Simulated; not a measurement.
# BiH2(iPr) (C3H9Bi): one molecule under many settings

Aim: run BiH2(iPr) (C3H9Bi) under a spread of inputs, and see what each costs and gives.

Program: an electronic-structure code, Gaussian basis. Level of theory: the settings change from run to run. These are calculated values, not measurements.

## (1) The relaxed structure

The structure was relaxed beforehand with PBE0-D4/def2-SVP. Bi takes a core potential in def2 sets; no spin-orbit term is included.

13 atoms, charge 0, spin multiplicity 1.

Atoms are counted from 1 here; the program's logs count them from 0.

Bond lengths: Bi1–H2 1.800 Å, Bi1–H3 1.800 Å, Bi1–C4 2.308 Å, C4–C5 1.518 Å, C4–C6 1.518 Å, C4–H7 1.101 Å, C5–H8 1.101 Å, C5–H9 1.103 Å, C5–H10 1.105 Å, C6–H11 1.105 Å, C6–H12 1.101 Å, C6–H13 1.103 Å. Angles: H2–Bi1–H3 90.3°, H2–Bi1–C4 92.4°, H3–Bi1–C4 92.4°, Bi1–C4–C5 109.5°, Bi1–C4–C6 109.5°, Bi1–C4–H7 104.5°, C5–C4–C6 113.0°, C5–C4–H7 110.0°, C6–C4–H7 110.0°, C4–C5–H8 112.3°, C4–C5–H9 111.9°, C4–C5–H10 110.7°, H8–C5–H9 107.7°, H8–C5–H10 107.3°, H9–C5–H10 106.8°, C4–C6–H11 110.7°, C4–C6–H12 112.3°, C4–C6–H13 111.9° and more.

## (2) PBE0/def2-SVP

Set apart from the defaults: a grid of angular degree 23, D3(BJ) dispersion.

Contents of in.yaml:

```yaml
crystal:
  periodic: [false, false, false]
  atoms:
    - {symbol: Bi, position_ang: [0.972799, 1.710068, 0.928063]}
    - {symbol: H, position_ang: [2.461007, 1.668100, -0.083007]}
    - {symbol: H, position_ang: [0.259675, 2.958236, -0.154668]}
    - {symbol: C, position_ang: [0.000820, -0.013768, -0.259437]}
    - {symbol: C, position_ang: [-1.491988, -0.039824, 0.014369]}
    - {symbol: C, position_ang: [0.690542, -1.320774, 0.087153]}
    - {symbol: H, position_ang: [0.185378, 0.240774, -1.314086]}
    - {symbol: H, position_ang: [-1.986404, 0.899752, -0.277292]}
    - {symbol: H, position_ang: [-1.711347, -0.217337, 1.081156]}
    - {symbol: H, position_ang: [-1.978410, -0.855748, -0.551031]}
    - {symbol: H, position_ang: [0.242625, -2.159884, -0.476117]}
    - {symbol: H, position_ang: [1.764882, -1.302405, -0.153200]}
    - {symbol: H, position_ang: [0.590442, -1.567210, 1.158097]}
basis:
  gaussian: {orbitals: def2-SVP, final_grid: {core_spheres: 8, valence_spheres: 7, degree: 23}}
hamiltonian: {xc: {name: PBE0}, dispersion: d3bj}
scf: {omitted_lower_state_checks: [starts]}
output: {forces: true}
```

On the command line:

```console
$ dft run in.yaml --threads 4 --pin off --events-out ev --progress --plain --max-ram 3916MiB
```

Output (excerpt; [...] marks lines left out):

```text
Functional definition: PBE0
  name "PBE0"
  cite "Adamo & Barone, J. Chem. Phys. 110, 6158 (1999) doi:10.1063/1.478522"
  cite "Perdew, Burke & Ernzerhof, Phys. Rev. Lett. 77, 3865 (1996) doi:10.1103/PhysRevLett.77.3865"
  parent pbe
[...]
1240 factors; integrals over basis functions are off by at most 1.5e-3 eV
[...]
mean field -9091.29746871 eV, -334.0990196724 hartree, gradient 1.6e-5 eV, S^2 0.000000; 0 other end points of the search recorded, 0 dependent functions left out
[...]
reference -9091.29750227 eV, -334.0990209055 hartree; 25, 25 occupied and 88, 88 virtual orbitals, 1240 factors
Total energy: -9091.56278309 eV, -334.1087697958 hartree
Atom 0 at     0.972799     1.710068     0.928063 Å, force     0.002740     0.005148     0.009234 eV/Å
Atom 1 at     2.461007     1.668100    -0.083007 Å, force    -0.000359    -0.001944    -0.001876 eV/Å
Atom 2 at     0.259675     2.958236    -0.154668 Å, force    -0.001257    -0.001168    -0.001926 eV/Å
Atom 3 at     0.000820    -0.013768    -0.259437 Å, force    -0.000167    -0.000718    -0.015548 eV/Å
Atom 4 at    -1.491988    -0.039824     0.014369 Å, force    -0.001775    -0.008140     0.000995 eV/Å
Atom 5 at     0.690542    -1.320774     0.087153 Å, force    -0.006197    -0.005404     0.000969 eV/Å
Atom 6 at     0.185378     0.240774    -1.314086 Å, force     0.002014     0.003987     0.006461 eV/Å
Atom 7 at    -1.986404     0.899752    -0.277292 Å, force     0.000534    -0.001381     0.000198 eV/Å
Atom 8 at    -1.711347    -0.217337     1.081156 Å, force     0.002627     0.001553    -0.002823 eV/Å
Atom 9 at    -1.978410    -0.855748    -0.551031 Å, force    -0.001672     0.004584     0.003597 eV/Å
Atom 10 at     0.242625    -2.159884    -0.476117 Å, force     0.004874     0.000766     0.003509 eV/Å
Atom 11 at     1.764882    -1.302405    -0.153200 Å, force    -0.001368    -0.000155     0.000296 eV/Å
Atom 12 at     0.590442    -1.567210     1.158097 Å, force     0.000004     0.002872    -0.003087 eV/Å
Dipole moment:    -0.098644    -0.163927     0.078838 e Å
Checks for a lower state left out: starts
```

It took 1.2 s on 4 threads of Arm Neoverse V2, shared host.

Largest force 0.016 eV/Å, dipole 0.99 D.

## (3) HF/def2-TZVP

Set apart from the defaults: density fitting with def2-universal-jkfit, relativity set to none.

Edit in.yaml of step 2 so:

```diff
@@ -17,5 +17,4 @@
 basis:
-  gaussian: {orbitals: def2-SVP, final_grid: {core_spheres: 8, valence_spheres: 7, degree: 23}}
-hamiltonian: {xc: {name: PBE0}, dispersion: d3bj}
+  gaussian: {orbitals: def2-TZVP, fitting: {mean_field: def2-universal-jkfit}}
+hamiltonian: {xc: {name: HF}, pseudopotentials: {relativity: none}}
 scf: {omitted_lower_state_checks: [starts]}
-output: {forces: true}
```

Launched as before.

Output:

```text
Functional definition: HF
  name "HF"
  cite "Fock, Z. Phys. 61, 126 (1930) doi:10.1007/BF01340294"
  parent pbe
  exchange = exact_x
  correlation = 0
these checks for a lower state are left out or cut short: starts
638 factors; integrals over basis functions are off by at most 6.5e-1 eV
mean field evaluation 1: about -9041.4521 eV, gradient 3.5e1 eV
mean field evaluation 2: about -9044.1209 eV, gradient 2.0e1 eV
mean field evaluation 4: about -9045.1399 eV, gradient 1.8e0 eV
mean field -9045.14802345 eV, -332.4030588401 hartree, gradient 7.6e-5 eV, S^2 0.000000; 0 other end points of the search recorded, 0 dependent functions left out
reference -9045.14802345 eV, -332.4030588401 hartree; 25, 25 occupied and 172, 172 virtual orbitals, 638 factors
Total energy: -9045.14802345 eV, -332.4030588401 hartree
Checks for a lower state left out: starts
```

Wall time 0.6 s (4 threads of Arm Neoverse V2, shared host).

## (4) PBE0/def2-TZVP

This run has D3(BJ) dispersion.

Edit in.yaml of step 3 so:

```diff
@@ -17,4 +17,5 @@
 basis:
-  gaussian: {orbitals: def2-TZVP, fitting: {mean_field: def2-universal-jkfit}}
-hamiltonian: {xc: {name: HF}, pseudopotentials: {relativity: none}}
+  gaussian: {orbitals: def2-TZVP}
+hamiltonian: {xc: {name: PBE0}, dispersion: d3bj}
 scf: {omitted_lower_state_checks: [starts]}
+output: {forces: true}
```

The command is unchanged.

Output (excerpt; [...] marks lines left out):

```text
Functional definition: PBE0
  name "PBE0"
  cite "Adamo & Barone, J. Chem. Phys. 110, 6158 (1999) doi:10.1063/1.478522"
  cite "Perdew, Burke & Ernzerhof, Phys. Rev. Lett. 77, 3865 (1996) doi:10.1103/PhysRevLett.77.3865"
  parent pbe
[...]
1341 factors; their error is unknown
[...]
mean field -9094.99941023 eV, -334.2350635138 hartree, gradient 4.3e-5 eV, S^2 0.000000; 0 other end points of the search recorded, 0 dependent functions left out
[...]
reference -9094.99944749 eV, -334.2350648832 hartree; 25, 25 occupied and 172, 172 virtual orbitals, 1341 factors
Total energy: -9095.26472831 eV, -334.2448137735 hartree
Atom 0 at     0.972799     1.710068     0.928063 Å, force    -0.071472    -0.136229    -0.258206 eV/Å
Atom 1 at     2.461007     1.668100    -0.083007 Å, force    -0.078844     0.003441     0.060444 eV/Å
[...]
Atom 4 at    -1.491988    -0.039824     0.014369 Å, force    -0.201862    -0.020714     0.051787 eV/Å
Atom 5 at     0.690542    -1.320774     0.087153 Å, force     0.077555    -0.184651     0.061181 eV/Å
Atom 6 at     0.185378     0.240774    -1.314086 Å, force    -0.042317    -0.055480     0.289575 eV/Å
Atom 7 at    -1.986404     0.899752    -0.277292 Å, force     0.143215    -0.229332     0.075180 eV/Å
Atom 8 at    -1.711347    -0.217337     1.081156 Å, force     0.071337     0.045236    -0.263335 eV/Å
Atom 9 at    -1.978410    -0.855748    -0.551031 Å, force     0.126488     0.187557     0.134456 eV/Å
Atom 10 at     0.242625    -2.159884    -0.476117 Å, force     0.095830     0.205712     0.132952 eV/Å
Atom 11 at     1.764882    -1.302405    -0.153200 Å, force    -0.273278     0.015335     0.061714 eV/Å
Atom 12 at     0.590442    -1.567210     1.158097 Å, force     0.017441     0.076434    -0.265328 eV/Å
Dipole moment:    -0.102887    -0.170840     0.084945 e Å
Checks for a lower state left out: starts
```

Run time: 3 s. Hardware: 4 threads of Arm Neoverse V2, shared host.

Largest force 0.301 eV/Å, dipole 1.04 D.

## (5) wPBEh/def2-TZVP

Options: charge +1, multiplicity 2, restricted open-shell orbitals, coordinates scaled by 1.12.

Contents of in.yaml:

```yaml
crystal:
  periodic: [false, false, false]
  atoms:
    - {symbol: Bi, position_ang: [1.089535, 1.915276, 1.039431]}
    - {symbol: H, position_ang: [2.756327, 1.868272, -0.092968]}
    - {symbol: H, position_ang: [0.290836, 3.313225, -0.173228]}
    - {symbol: C, position_ang: [0.000919, -0.015420, -0.290569]}
    - {symbol: C, position_ang: [-1.671027, -0.044603, 0.016094]}
    - {symbol: C, position_ang: [0.773407, -1.479267, 0.097612]}
    - {symbol: H, position_ang: [0.207623, 0.269667, -1.471776]}
    - {symbol: H, position_ang: [-2.224772, 1.007723, -0.310567]}
    - {symbol: H, position_ang: [-1.916709, -0.243418, 1.210895]}
    - {symbol: H, position_ang: [-2.215819, -0.958438, -0.617155]}
    - {symbol: H, position_ang: [0.271740, -2.419070, -0.533252]}
    - {symbol: H, position_ang: [1.976667, -1.458693, -0.171584]}
    - {symbol: H, position_ang: [0.661295, -1.755275, 1.297069]}
basis:
  gaussian: {orbitals: def2-TZVP}
total_charge: 1
magnetization: {spin_polarized: false, initial_magnetization: 1}
hamiltonian: {xc: {name: wPBEh}}
scf: {omitted_lower_state_checks: [starts]}
output: {forces: true}
```

Same command.

Output (excerpt; [...] marks lines left out):

```text
Functional definition: wPBEh
  name "wPBEh"
  cite "Heyd, Scuseria & Ernzerhof, J. Chem. Phys. 118, 8207 (2003) doi:10.1063/1.1564060"
  cite "Krukau, Vydrov, Izmaylov & Scuseria, J. Chem. Phys. 125, 224106 (2006) doi:10.1063/1.2404663"
  cite "Heyd & Scuseria, J. Chem. Phys. 120, 7274 (2004) doi:10.1063/1.1668634"
  cite "Ernzerhof & Perdew, J. Chem. Phys. 109, 3313 (1998) doi:10.1063/1.476928"
  cite "Perdew, Burke & Ernzerhof, Phys. Rev. Lett. 77, 3865 (1996) doi:10.1103/PhysRevLett.77.3865"
  parent pbe
[...]
1341 factors; their error is unknown
112 factors; integrals over basis functions are off by at most 4.7e-7 eV
[...]
mean field -9083.31885398 eV, -333.8058109890 hartree, gradient 6.0e-5 eV, S^2 0.750000; 0 other end points of the search recorded, 0 dependent functions left out
[...]
Atom 4 at    -1.671027    -0.044603     0.016094 Å, force    -0.159121     0.682770     0.717756 eV/Å
Atom 5 at     0.773407    -1.479267     0.097612 Å, force     0.638022     0.215262     0.743210 eV/Å
Atom 6 at     0.207623     0.269667    -1.471776 Å, force    -0.167467    -0.103098     3.206972 eV/Å
Atom 7 at    -2.224772     1.007723    -0.310567 Å, force     1.621624    -2.818745     0.785229 eV/Å
Atom 8 at    -1.916709    -0.243418     1.210895 Å, force     0.780454     0.453397    -3.225545 eV/Å
Atom 9 at    -2.215819    -0.958438    -0.617155 Å, force     1.767963     2.290698     1.478061 eV/Å
Atom 10 at     0.271740    -2.419070    -0.533252 Å, force     1.067184     2.703490     1.452596 eV/Å
Atom 11 at     1.976667    -1.458693    -0.171584 Å, force    -3.286030     0.063119     0.624836 eV/Å
Atom 12 at     0.661295    -1.755275     1.297069 Å, force     0.172859     0.806541    -3.246221 eV/Å
Dipole moment:    -0.379438    -0.656336    -0.167098 e Å
Checks for a lower state left out: starts
```

Wall time 5.5 s (4 threads of Arm Neoverse V2, shared host); peak memory 0.61 GiB.

Largest force 4.992 eV/Å.

## (6) The runs in one table

```csv
level,charge,multiplicity,geometry,functions,energy (eV),time
PBE0/def2-SVP,0,1,relaxed,113,-9091.563,1.2 s
HF/def2-TZVP,0,1,relaxed,197,-9045.148,0.6 s
PBE0/def2-TZVP,0,1,relaxed,197,-9095.265,3 s
wPBEh/def2-TZVP,1,2,scaled,197,-9083.319,5.5 s
```

## (7) Summary of results

| quantity | value |
| --- | --- |
| runs | 4 |
| quickest | HF/def2-TZVP, 0.6 s |
| slowest | wPBEh/def2-TZVP, 5.5 s |
| spread of total energies, same state and geometry | 50.1 eV |
| dipole, same state and geometry | 0.99 to 1.04 D |

**Reading.** Run time spans a factor of 9, from HF/def2-TZVP to wPBEh/def2-TZVP. The jobs differ in tasks and options as well as level. Total energies at one charge and spin differ by 50 eV between levels, so only differences within one level mean anything. At the PBE0-D4/def2-SVP geometry and in the same state, runs without warnings or point charges leave forces up to 0.30 eV/Å (PBE0/def2-TZVP).
